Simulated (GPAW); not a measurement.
Crystal: Co3Ir.

```
Ir Co
1.0
     3.58256    0.00000    0.00000
     0.00000    3.58256    0.00000
     0.00000    0.00000    3.58256
Ir Co
1 3
Direct
  0.00000 0.00000 0.00000
  0.50000 0.50000 0.00000
  0.50000 0.00000 0.50000
  0.00000 0.50000 0.50000
```

The cell comes from a database or a generator and needn't be the stable form of this composition.

Base run:

| Property | Result |
| --- | --- |
| Program | GPAW 26.7.0 |
| Functional | PBEsol |
| Potentials or basis | PAW data sets generated in the run's folder for this functional |
| Cutoff | 600 eV |
| Basis | pw |
| k mesh | 8 × 8 × 8 |
| Occupations | fermi-dirac, width 0.05 eV |
| Spin | collinear spin, ferromagnetic start |
| Starting moments | [0.6, 2.0, 2.0, 2.0] μB |
| Hubbard terms | Co d U = 8 eV |

Its results: pressure 44.2 GPa; net moment 7.48 μB per cell; site moments Ir +0.06; Co +2.50 μB.

The run is repeated on the same cell with these changes: hubbard terms from Co d U = 8 eV to Co d U = 3 eV. What comes out?

Pressure 13.6 GPa; net moment 6.91 μB per cell; site moments Ir +0.63; Co +2.15 μB.

Caveats: the U is typed as a test and isn't derived for this compound; the pressure on the cell as given is tens of GPa (some runs).

Of two timed runs behind this (PBEsol+U band structure; inputs of 4 atoms), the shorter took 5.1 min of wall time and the longer 6.8 min, on one thread of Arm Neoverse V1. The hosts were shared with other jobs, which can slow a run.
